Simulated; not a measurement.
# AlGaGeH (quartet): one geometry, many settings, part 2 of 2

Gaussian basis; the settings change from run to run. Earlier steps stand in the parts before.

### 6 BCCD(T) on ROHF/6-31G

in.yaml

```yaml
crystal:
  periodic: [false, false, false]
  atoms:
    - {symbol: Al, position_ang: [0.000000, -1.914310, 0.244472]}
    - {symbol: Ge, position_ang: [0.000000, 0.476795, 1.188153]}
    - {symbol: Ga, position_ang: [0.000000, 0.228290, -1.294670]}
    - {symbol: H, position_ang: [0.000000, 1.090955, -2.614622]}
basis:
  gaussian: {orbitals: 6-31G}
magnetization: {spin_polarized: false, initial_magnetization: 3}
correlation: {method: bccd_t, electrons: outside_noble_gas, diis_vectors: 1}
accuracy: high
```

On the command line:

```console
$ dft run in.yaml --threads 1 --pin off --events-out ev --progress --plain --max-ram 2393MiB
```

Output:

```text
Functional definition: HF
  name "HF"
  cite "Fock, Z. Phys. 61, 126 (1930) doi:10.1007/BF01340294"
  parent pbe
  exchange = exact_x
  correlation = 0
1268 factors; integrals over basis functions are off by at most 6.3e-9 eV
mean field evaluation 1: about -115385.5780 eV, gradient 7.6e0 eV
mean field evaluation 2: about -115385.6604 eV, gradient 7.8e0 eV
mean field evaluation 4: about -115386.2180 eV, gradient 1.7e0 eV
mean field evaluation 8: about -115386.2499 eV, gradient 3.0e-1 eV
mean field evaluation 16: about -115386.2549 eV, gradient 2.4e-8 eV
mean field evaluation 32: about -115386.2509 eV, gradient 2.2e-1 eV
mean field evaluation 64: about -115382.0726 eV, gradient 8.2e0 eV
mean field evaluation 96: about -115384.7408 eV, gradient 1.7e-1 eV
mean field evaluation 128: about -115384.1622 eV, gradient 3.9e-1 eV
mean field evaluation 160: about -115384.0186 eV, gradient 2.4e-1 eV
mean field evaluation 192: about -115383.9322 eV, gradient 2.7e-2 eV
mean field -115386.25494957 eV, -4240.3666577839 hartree, gradient 2.8e-8 eV, S^2 3.750000; 10 other end points of the search recorded, 0 dependent functions left out
mean field evaluation 224: about -115385.5418 eV, gradient 6.6e0 eV
mean field evaluation 256: about -115385.4139 eV, gradient 3.4e0 eV
determinant -115386.25494957 eV, -4240.3666577839 hartree, with singles and doubles -115389.83092811 eV, -4240.4980725715 hartree
determinant -115384.74854916 eV, -4240.3112985901 hartree, with singles and doubles -115388.37630880 eV, -4240.4446162977 hartree
determinant -115384.73573625 eV, -4240.3108277243 hartree, with singles and doubles -115388.56482325 eV, -4240.4515440759 hartree
determinant -115384.14560319 eV, -4240.2891407342 hartree, with singles and doubles -115387.64650291 eV, -4240.4177964261 hartree
determinant -115384.02420667 eV, -4240.2846794944 hartree, with singles and doubles -115387.54302933 eV, -4240.4139938420 hartree
33 core orbitals not correlated: weight in the atoms' cores, before any rotation towards them, 0.996 or more for the frozen orbitals, at most 0.002 for the correlated occupied ones
reference -115386.25494957 eV, -4240.3666577839 hartree; 7, 4 occupied and 33, 36 virtual orbitals, 1268 factors
second order -2.75631555 eV of doubles, -0.09221895 eV of singles
cycle   1  -3.57796208 eV  change   -1.6e-1 eV  update   2.2e-2
cycle   2  -3.58096793 eV  change   -3.0e-3 eV  update   6.7e-3
cycle   3  -3.58205958 eV  change   -1.1e-3 eV  update   3.6e-3
cycle   4  -3.58194603 eV  change    1.1e-4 eV  update   2.2e-3
cycle   5  -3.58212844 eV  change   -1.8e-4 eV  update   1.4e-3
cycle   6  -3.58188270 eV  change    2.5e-4 eV  update   8.2e-4
cycle   7  -3.58193711 eV  change   -5.4e-5 eV  update   5.2e-4
cycle   8  -3.58184259 eV  change    9.5e-5 eV  update   3.4e-4
cycle   9  -3.58186680 eV  change   -2.4e-5 eV  update   2.3e-4
cycle  10  -3.58182247 eV  change    4.4e-5 eV  update   1.5e-4
cycle  11  -3.58183502 eV  change   -1.3e-5 eV  update   9.5e-5
cycle  12  -3.58181705 eV  change    1.8e-5 eV  update   6.1e-5
cycle  13  -3.58182175 eV  change   -4.7e-6 eV  update   4.2e-5
cycle  14  -3.58181327 eV  change    8.5e-6 eV  update   2.8e-5
cycle  15  -3.58181512 eV  change   -1.8e-6 eV  update   1.8e-5
cycle  16  -3.58181109 eV  change    4.0e-6 eV  update   1.2e-5
cycle  17  -3.58181212 eV  change   -1.0e-6 eV  update   7.6e-6
cycle  18  -3.58181041 eV  change    1.7e-6 eV  update   5.1e-6
cycle  19  -3.58181067 eV  change   -2.6e-7 eV  update   3.5e-6
cycle  20  -3.58180993 eV  change    7.4e-7 eV  update   2.3e-6
cycle  21  -3.58181009 eV  change   -1.6e-7 eV  update   1.5e-6
cycle  22  -3.58180980 eV  change    3.0e-7 eV  update   9.5e-7
cycle  23  -3.58180980 eV  change   -2.2e-9 eV  update   6.5e-7
cycle  24  -3.58180962 eV  change    1.8e-7 eV  update   4.4e-7
cycle  25  -3.58180970 eV  change   -7.8e-8 eV  update   3.1e-7
cycle  26  -3.58180960 eV  change    1.0e-7 eV  update   2.0e-7
cycle  27  -3.58180961 eV  change   -3.8e-9 eV  update   1.3e-7
cycle  28  -3.58180959 eV  change    2.1e-8 eV  update   9.1e-8
cycle  29  -3.58180960 eV  change   -1.8e-8 eV  update   7.2e-8
cycle  30  -3.58180959 eV  change    1.1e-8 eV  update   5.5e-8
cycle  31  -3.58180960 eV  change   -8.9e-9 eV  update   4.6e-8
cycle  32  -3.58180958 eV  change    2.0e-8 eV  update   4.0e-8
cycle  33  -3.58180945 eV  change    1.3e-7 eV  update   1.1e-7
cycle  34  -3.58180943 eV  change    2.0e-8 eV  update   4.8e-8
cycle  35  -3.58180942 eV  change    1.2e-8 eV  update   2.4e-8
cycle  36  -3.58180942 eV  change    1.0e-9 eV  update   1.5e-8
cycle  37  -3.58180941 eV  change    3.0e-9 eV  update   9.2e-9
cycle  38  -3.58180941 eV  change  -6.0e-10 eV  update   5.5e-9
cycle  39  -3.58180941 eV  change   8.9e-10 eV  update   3.0e-9
cycle  40  -3.58180941 eV  change  -2.9e-10 eV  update   2.0e-9
cycle  41  -3.58180941 eV  change   3.4e-10 eV  update   1.3e-9
perturbative correction -0.14915020 eV, -0.0054811686 hartree
Total energy: -115389.98590918 eV, -4240.5037680206 hartree
```

Wall time 35 s (1 thread of Intel Xeon at 2.60GHz, shared host).

From the report: correlation -3.7310 eV; largest double amplitude 0.07.

### 7 MP2 on UHF/cc-pVDZ

in.yaml: that of step 6 with these lines changed.

```diff
@@ -8,5 +8,4 @@
 basis:
-  gaussian: {orbitals: 6-31G}
-magnetization: {spin_polarized: false, initial_magnetization: 3}
-correlation: {method: bccd_t, electrons: outside_noble_gas, diis_vectors: 1}
-accuracy: high
+  gaussian: {orbitals: cc-pVDZ}
+magnetization: {spin_polarized: true, initial_magnetization: 3}
+correlation: {method: mp2, electrons: outside_noble_gas}
```

Same command.

Output:

```text
Functional definition: HF
  name "HF"
  cite "Fock, Z. Phys. 61, 126 (1930) doi:10.1007/BF01340294"
  parent pbe
  exchange = exact_x
  correlation = 0
877 factors; integrals over basis functions are off by at most 7.0e-4 eV
mean field evaluation 1: about -115402.9180 eV, gradient 6.5e0 eV
mean field evaluation 2: about -115402.9240 eV, gradient 6.5e0 eV
mean field evaluation 4: about -115403.7034 eV, gradient 1.3e0 eV
mean field evaluation 8: about -115403.7452 eV, gradient 5.5e-3 eV
mean field evaluation 16: about -115403.7166 eV, gradient 5.0e-1 eV
mean field -115403.74503229 eV, -4241.0094064689 hartree, gradient 2.1e-6 eV, S^2 3.791687; 4 other end points of the search recorded, 0 dependent functions left out
33 core orbitals not correlated: weight in the atoms' cores, before any rotation towards them, 0.999 or more for the frozen orbitals, at most 0.001 for the correlated occupied ones
reference -115403.74503229 eV, -4241.0094064689 hartree; 7, 4 occupied and 37, 40 virtual orbitals, 877 factors
second order -4.47040023 eV of doubles, -0.00000000 eV of singles
Total energy: -115408.21543252 eV, -4241.1736906471 hartree
```

Wall time 5.5 s (1 thread of Intel Xeon at 2.60GHz, shared host).

From the report: ⟨S²⟩ of the determinant 3.792 (pure quartet: 3.75).

### 8 BCCD on ROHF/cc-pVDZ

in.yaml: that of step 7 with these lines changed.

```diff
@@ -9,3 +9,6 @@
   gaussian: {orbitals: cc-pVDZ}
-magnetization: {spin_polarized: true, initial_magnetization: 3}
-correlation: {method: mp2, electrons: outside_noble_gas}
+magnetization: {spin_polarized: false, initial_magnetization: 3}
+correlation: {method: bccd, electrons: outside_noble_gas, diis_vectors: 2}
+accuracy: high
+scf: {lower_state_search: light}
+output: {forces: true}
```

The command is unchanged.

Output:

```text
Functional definition: HF
  name "HF"
  cite "Fock, Z. Phys. 61, 126 (1930) doi:10.1007/BF01340294"
  parent pbe
  exchange = exact_x
  correlation = 0
1624 factors; integrals over basis functions are off by at most 4.6e-9 eV
mean field evaluation 1: about -115402.9428 eV, gradient 7.4e0 eV
mean field evaluation 2: about -115402.9528 eV, gradient 7.4e0 eV
mean field evaluation 4: about -115403.5255 eV, gradient 1.5e0 eV
mean field evaluation 8: about -115403.5483 eV, gradient 1.2e-3 eV
mean field evaluation 16: about -115403.5143 eV, gradient 1.5e0 eV
mean field evaluation 32: about -115403.4300 eV, gradient 1.5e0 eV
mean field evaluation 64: about -115401.9494 eV, gradient 2.0e-2 eV
mean field evaluation 96: about -115401.4919 eV, gradient 6.7e-4 eV
mean field -115403.54828771 eV, -4241.0021762386 hartree, gradient 2.4e-8 eV, S^2 3.750000; 7 other end points of the search recorded, 0 dependent functions left out
mean field evaluation 128: about -115403.7451 eV, gradient 1.2e-2 eV
determinant -115403.54828771 eV, -4241.0021762386 hartree, with singles and doubles -115409.18890573 eV, -4241.2094651275 hartree
determinant -115402.10952236 eV, -4240.9493025874 hartree, with singles and doubles -115407.83772986 eV, -4241.1598103303 hartree
determinant -115401.94949466 eV, -4240.9434216778 hartree, with singles and doubles -115407.66249349 eV, -4241.1533705127 hartree
determinant -115401.49192104 eV, -4240.9266061575 hartree, with singles and doubles -115407.02618190 eV, -4241.1299864931 hartree
33 core orbitals not correlated: weight in the atoms' cores, before any rotation towards them, 0.999 or more for the frozen orbitals, at most 0.001 for the correlated occupied ones
reference -115403.54828771 eV, -4241.0021762386 hartree; 7, 4 occupied and 37, 40 virtual orbitals, 1624 factors
second order -4.64411355 eV of doubles, -0.09523374 eV of singles
cycle   1  -5.63752440 eV  change    3.1e-3 eV  update   1.1e-2
cycle   2  -5.63657178 eV  change    9.5e-4 eV  update   3.7e-3
cycle   3  -5.63491734 eV  change    1.7e-3 eV  update   2.4e-3
cycle   4  -5.63362118 eV  change    1.3e-3 eV  update   1.3e-3
cycle   5  -5.63370121 eV  change   -8.0e-5 eV  update   7.2e-4
cycle   6  -5.63359368 eV  change    1.1e-4 eV  update   3.8e-4
cycle   7  -5.63367906 eV  change   -8.5e-5 eV  update   1.9e-4
cycle   8  -5.63366670 eV  change    1.2e-5 eV  update   1.2e-4
cycle   9  -5.63366665 eV  change    4.5e-8 eV  update   7.1e-5
cycle  10  -5.63366854 eV  change   -1.9e-6 eV  update   4.7e-5
cycle  11  -5.63367422 eV  change   -5.7e-6 eV  update   2.8e-5
cycle  12  -5.63367440 eV  change   -1.8e-7 eV  update   1.4e-5
cycle  13  -5.63367699 eV  change   -2.6e-6 eV  update   1.0e-5
cycle  14  -5.63367839 eV  change   -1.4e-6 eV  update   7.4e-6
cycle  15  -5.63367976 eV  change   -1.4e-6 eV  update   5.2e-6
cycle  16  -5.63367986 eV  change   -1.0e-7 eV  update   3.2e-6
cycle  17  -5.63368050 eV  change   -6.3e-7 eV  update   1.6e-6
cycle  18  -5.63368062 eV  change   -1.2e-7 eV  update   1.0e-6
cycle  19  -5.63368076 eV  change   -1.4e-7 eV  update   6.8e-7
cycle  20  -5.63368081 eV  change   -5.2e-8 eV  update   4.4e-7
cycle  21  -5.63368084 eV  change   -2.4e-8 eV  update   2.7e-7
cycle  22  -5.63368076 eV  change    7.4e-8 eV  update   2.0e-7
cycle  23  -5.63368082 eV  change   -5.3e-8 eV  update   1.5e-7
cycle  24  -5.63368079 eV  change    2.3e-8 eV  update   1.1e-7
cycle  25  -5.63368078 eV  change    1.1e-8 eV  update   8.8e-8
cycle  26  -5.63368081 eV  change   -3.1e-8 eV  update   6.2e-8
cycle  27  -5.63368083 eV  change   -1.4e-8 eV  update   5.1e-8
cycle  28  -5.63368083 eV  change  -8.7e-10 eV  update   4.2e-8
cycle  29  -5.63368082 eV  change    7.5e-9 eV  update   3.2e-8
cycle  30  -5.63368087 eV  change   -5.5e-8 eV  update   1.2e-7
cycle  31  -5.63368087 eV  change    7.9e-9 eV  update   4.7e-8
cycle  32  -5.63368087 eV  change  -7.1e-11 eV  update   2.5e-8
cycle  33  -5.63368086 eV  change    5.8e-9 eV  update   1.6e-8
cycle  34  -5.63368086 eV  change    3.1e-9 eV  update   9.5e-9
cycle  35  -5.63368086 eV  change    2.0e-9 eV  update   4.9e-9
cycle  36  -5.63368086 eV  change   9.2e-10 eV  update   2.6e-9
cycle  37  -5.63368085 eV  change   3.9e-10 eV  update   1.5e-9
cycle  38  -5.63368085 eV  change   1.7e-10 eV  update  8.7e-10
the calculation of the forces begins
Total energy: -115409.18196856 eV, -4241.2092101914 hartree
Atom 0 at     0.000000    -1.914310     0.244472 Å, force    -0.000000    -0.518030     0.029573 eV/Å
Atom 1 at     0.000000     0.476795     1.188153 Å, force    -0.000000     0.357236     0.500555 eV/Å
Atom 2 at     0.000000     0.228290    -1.294670 Å, force     0.000000     0.029979    -0.363130 eV/Å
Atom 3 at     0.000000     1.090955    -2.614622 Å, force    -0.000000     0.130815    -0.166998 eV/Å
Dipole moment:    -0.000000    -0.073862    -0.112359 e Å
```

Wall time 57 s (1 thread of Intel Xeon at 2.60GHz, shared host); peak memory 0.53 GiB.

From the report: correlation -5.6337 eV; largest double amplitude 0.05.

### 9 BCCD on ROHF/cc-pVDZ

in.yaml: that of step 8 with these lines changed.

```diff
@@ -10,5 +10,2 @@
 magnetization: {spin_polarized: false, initial_magnetization: 3}
-correlation: {method: bccd, electrons: outside_noble_gas, diis_vectors: 2}
-accuracy: high
-scf: {lower_state_search: light}
-output: {forces: true}
+correlation: {method: bccd, electrons: outside_noble_gas}
```

The command is unchanged.

Output:

```text
Functional definition: HF
  name "HF"
  cite "Fock, Z. Phys. 61, 126 (1930) doi:10.1007/BF01340294"
  parent pbe
  exchange = exact_x
  correlation = 0
877 factors; integrals over basis functions are off by at most 7.0e-4 eV
mean field evaluation 1: about -115402.9478 eV, gradient 7.4e0 eV
mean field evaluation 2: about -115402.9533 eV, gradient 7.4e0 eV
mean field evaluation 4: about -115403.5260 eV, gradient 1.5e0 eV
mean field evaluation 8: about -115403.5482 eV, gradient 1.2e-3 eV
mean field evaluation 16: about -115403.5408 eV, gradient 2.0e-1 eV
mean field evaluation 32: about -115403.5482 eV, gradient 2.9e-6 eV
mean field evaluation 64: about -115401.9494 eV, gradient 1.1e-3 eV
mean field evaluation 96: about -115401.2651 eV, gradient 8.2e-1 eV
mean field -115403.54817338 eV, -4241.0021720371 hartree, gradient 2.9e-6 eV, S^2 3.750000; 7 other end points of the search recorded, 0 dependent functions left out
determinant -115403.54817338 eV, -4241.0021720371 hartree, with singles and doubles -115409.18878218 eV, -4241.2094605873 hartree
determinant -115402.10940427 eV, -4240.9492982477 hartree, with singles and doubles -115407.83760863 eV, -4241.1598058753 hartree
determinant -115401.94937481 eV, -4240.9434172735 hartree, with singles and doubles -115407.66236613 eV, -4241.1533658320 hartree
determinant -115401.49180231 eV, -4240.9266017944 hartree, with singles and doubles -115407.02611939 eV, -4241.1299841955 hartree
33 core orbitals not correlated: weight in the atoms' cores, before any rotation towards them, 0.999 or more for the frozen orbitals, at most 0.001 for the correlated occupied ones
reference -115403.54817338 eV, -4241.0021720371 hartree; 7, 4 occupied and 37, 40 virtual orbitals, 877 factors
second order -4.64408708 eV of doubles, -0.09523408 eV of singles
cycle   1  -5.63751534 eV  change    3.1e-3 eV  update   1.1e-2
cycle   2  -5.63656276 eV  change    9.5e-4 eV  update   3.7e-3
cycle   3  -5.63490838 eV  change    1.7e-3 eV  update   2.4e-3
cycle   4  -5.63356805 eV  change    1.3e-3 eV  update   1.3e-3
cycle   5  -5.63380125 eV  change   -2.3e-4 eV  update   6.9e-4
cycle   6  -5.63373078 eV  change    7.0e-5 eV  update   3.0e-4
cycle   7  -5.63369589 eV  change    3.5e-5 eV  update   1.4e-4
cycle   8  -5.63368659 eV  change    9.3e-6 eV  update   6.3e-5
cycle   9  -5.63367669 eV  change    9.9e-6 eV  update   3.0e-5
cycle  10  -5.63367379 eV  change    2.9e-6 eV  update   1.3e-5
Total energy: -115409.18184716 eV, -4241.2092057301 hartree
```

Run time: 19 s. Hardware: 1 thread of Intel Xeon at 2.60GHz, shared host.

From the report: correlation -5.6337 eV; largest double amplitude 0.05.

### 10 BCCD on ROHF/6-31G

in.yaml: that of step 9 with these lines changed.

```diff
@@ -8,4 +8,5 @@
 basis:
-  gaussian: {orbitals: cc-pVDZ}
+  gaussian: {orbitals: 6-31G}
 magnetization: {spin_polarized: false, initial_magnetization: 3}
 correlation: {method: bccd, electrons: outside_noble_gas}
+accuracy: high
```

The command is unchanged.

Output:

```text
Functional definition: HF
  name "HF"
  cite "Fock, Z. Phys. 61, 126 (1930) doi:10.1007/BF01340294"
  parent pbe
  exchange = exact_x
  correlation = 0
1268 factors; integrals over basis functions are off by at most 6.3e-9 eV
mean field evaluation 1: about -115385.5780 eV, gradient 7.6e0 eV
mean field evaluation 2: about -115385.6604 eV, gradient 7.8e0 eV
mean field evaluation 4: about -115386.2180 eV, gradient 1.7e0 eV
mean field evaluation 8: about -115386.2499 eV, gradient 3.0e-1 eV
mean field evaluation 16: about -115386.2549 eV, gradient 2.4e-8 eV
mean field evaluation 32: about -115386.2509 eV, gradient 2.2e-1 eV
mean field evaluation 64: about -115382.0726 eV, gradient 8.2e0 eV
mean field evaluation 96: about -115384.7408 eV, gradient 1.7e-1 eV
mean field evaluation 128: about -115384.1622 eV, gradient 3.9e-1 eV
mean field evaluation 160: about -115384.0186 eV, gradient 2.4e-1 eV
mean field evaluation 192: about -115383.9322 eV, gradient 2.7e-2 eV
mean field -115386.25494957 eV, -4240.3666577839 hartree, gradient 2.8e-8 eV, S^2 3.750000; 10 other end points of the search recorded, 0 dependent functions left out
mean field evaluation 224: about -115385.5418 eV, gradient 6.6e0 eV
mean field evaluation 256: about -115385.4139 eV, gradient 3.4e0 eV
determinant -115386.25494957 eV, -4240.3666577839 hartree, with singles and doubles -115389.83092811 eV, -4240.4980725715 hartree
determinant -115384.74854916 eV, -4240.3112985901 hartree, with singles and doubles -115388.37630880 eV, -4240.4446162977 hartree
determinant -115384.73573625 eV, -4240.3108277243 hartree, with singles and doubles -115388.56482325 eV, -4240.4515440759 hartree
determinant -115384.14560319 eV, -4240.2891407342 hartree, with singles and doubles -115387.64650291 eV, -4240.4177964261 hartree
determinant -115384.02420667 eV, -4240.2846794944 hartree, with singles and doubles -115387.54302933 eV, -4240.4139938420 hartree
33 core orbitals not correlated: weight in the atoms' cores, before any rotation towards them, 0.996 or more for the frozen orbitals, at most 0.002 for the correlated occupied ones
reference -115386.25494957 eV, -4240.3666577839 hartree; 7, 4 occupied and 33, 36 virtual orbitals, 1268 factors
second order -2.75631555 eV of doubles, -0.09221895 eV of singles
cycle   1  -3.57796208 eV  change   -1.6e-1 eV  update   2.2e-2
cycle   2  -3.58096793 eV  change   -3.0e-3 eV  update   6.7e-3
cycle   3  -3.58253337 eV  change   -1.6e-3 eV  update   3.6e-3
cycle   4  -3.58197891 eV  change    5.5e-4 eV  update   1.9e-3
cycle   5  -3.58197039 eV  change    8.5e-6 eV  update   9.4e-4
cycle   6  -3.58178994 eV  change    1.8e-4 eV  update   4.0e-4
cycle   7  -3.58182332 eV  change   -3.3e-5 eV  update   1.7e-4
cycle   8  -3.58182003 eV  change    3.3e-6 eV  update   8.1e-5
cycle   9  -3.58181414 eV  change    5.9e-6 eV  update   3.8e-5
cycle  10  -3.58181343 eV  change    7.0e-7 eV  update   1.5e-5
cycle  11  -3.58181133 eV  change    2.1e-6 eV  update   6.7e-6
cycle  12  -3.58180985 eV  change    1.5e-6 eV  update   3.2e-6
cycle  13  -3.58180953 eV  change    3.2e-7 eV  update   1.5e-6
cycle  14  -3.58180952 eV  change    1.3e-8 eV  update   6.6e-7
cycle  15  -3.58180962 eV  change   -1.0e-7 eV  update   3.4e-7
cycle  16  -3.58180957 eV  change    5.7e-8 eV  update   1.8e-7
cycle  17  -3.58180959 eV  change   -2.8e-8 eV  update   1.0e-7
cycle  18  -3.58180960 eV  change   -1.1e-8 eV  update   6.7e-8
cycle  19  -3.58180960 eV  change  -3.4e-10 eV  update   4.3e-8
cycle  20  -3.58180945 eV  change    1.6e-7 eV  update   1.1e-7
cycle  21  -3.58180942 eV  change    2.4e-8 eV  update   4.3e-8
cycle  22  -3.58180941 eV  change    8.2e-9 eV  update   1.6e-8
cycle  23  -3.58180941 eV  change    1.3e-9 eV  update   6.9e-9
cycle  24  -3.58180941 eV  change   1.8e-10 eV  update   2.9e-9
cycle  25  -3.58180941 eV  change   3.5e-11 eV  update   1.3e-9
Total energy: -115389.83675898 eV, -4240.4982868520 hartree
```

Run time: 30 s. Hardware: 1 thread of Intel Xeon at 2.60GHz, shared host.

From the report: correlation -3.5818 eV; largest double amplitude 0.07.

### 11 All runs side by side

Where basis and cores are those of an earlier UCCSDT(Q)/cc-pVDZ run (-115409.5540 eV), and the records show the same count of frozen orbitals and kind of state, the miss against it is given; a blank cell means that this couldn't be shown. † marks a result that the program doubts.

| level | correlated | functions | energy (eV) | from UCCSDT(Q) (meV) | time |
| --- | --- | --- | --- | --- | --- |
| BCCD/STO-3G (on PBE orbitals) † | valence | 46 | -114080.5315 |  | 7 s |
| HF (ROHF)/cc-pVDZ |  | 77 | -115403.5442 | 6009.7 | 4.3 s |
| CISDT/STO-3G | outside noble gas | 46 | -114080.2736 |  | 34 s |
| CASCI(3,4)/STO-3G |  | 46 | -114077.1625 |  | 32 s |
| BCCD(T) on ROHF/6-31G | outside noble gas | 73 | -115389.9859 |  | 35 s |
| MP2 on UHF/cc-pVDZ | outside noble gas | 77 | -115408.2154 | 1338.6 | 5.5 s |
| BCCD on ROHF/cc-pVDZ | outside noble gas | 77 | -115409.1820 | 372.0 | 57 s |
| BCCD on ROHF/cc-pVDZ | outside noble gas | 77 | -115409.1818 | 372.1 | 19 s |
| BCCD on ROHF/6-31G | outside noble gas | 73 | -115389.8368 |  | 30 s |

### 12 Summary of results

The summary covers parts 1 to 2.

```
quantity                       value
    runs                           9
quickest    HF (ROHF)/cc-pVDZ, 4.3 s
 slowest  BCCD on ROHF/cc-pVDZ, 57 s
```

In words: Total energies in different bases, with other cores or another treatment of relativity can't be set against each other. «valence» and «outside noble gas» are the program's key words; the logs give how many orbitals each freezes, and for Ga to Kr the 3d shell needn't follow the word's plain sense. BCCD on ROHF/cc-pVDZ took 13 times as long as HF (ROHF)/cc-pVDZ; the jobs differ in more than the method. Among the correlated runs with a miss given, it spans +372 to +1339 meV. Hartree-Fock, CASSCF and CASCI lack dynamic correlation by design.
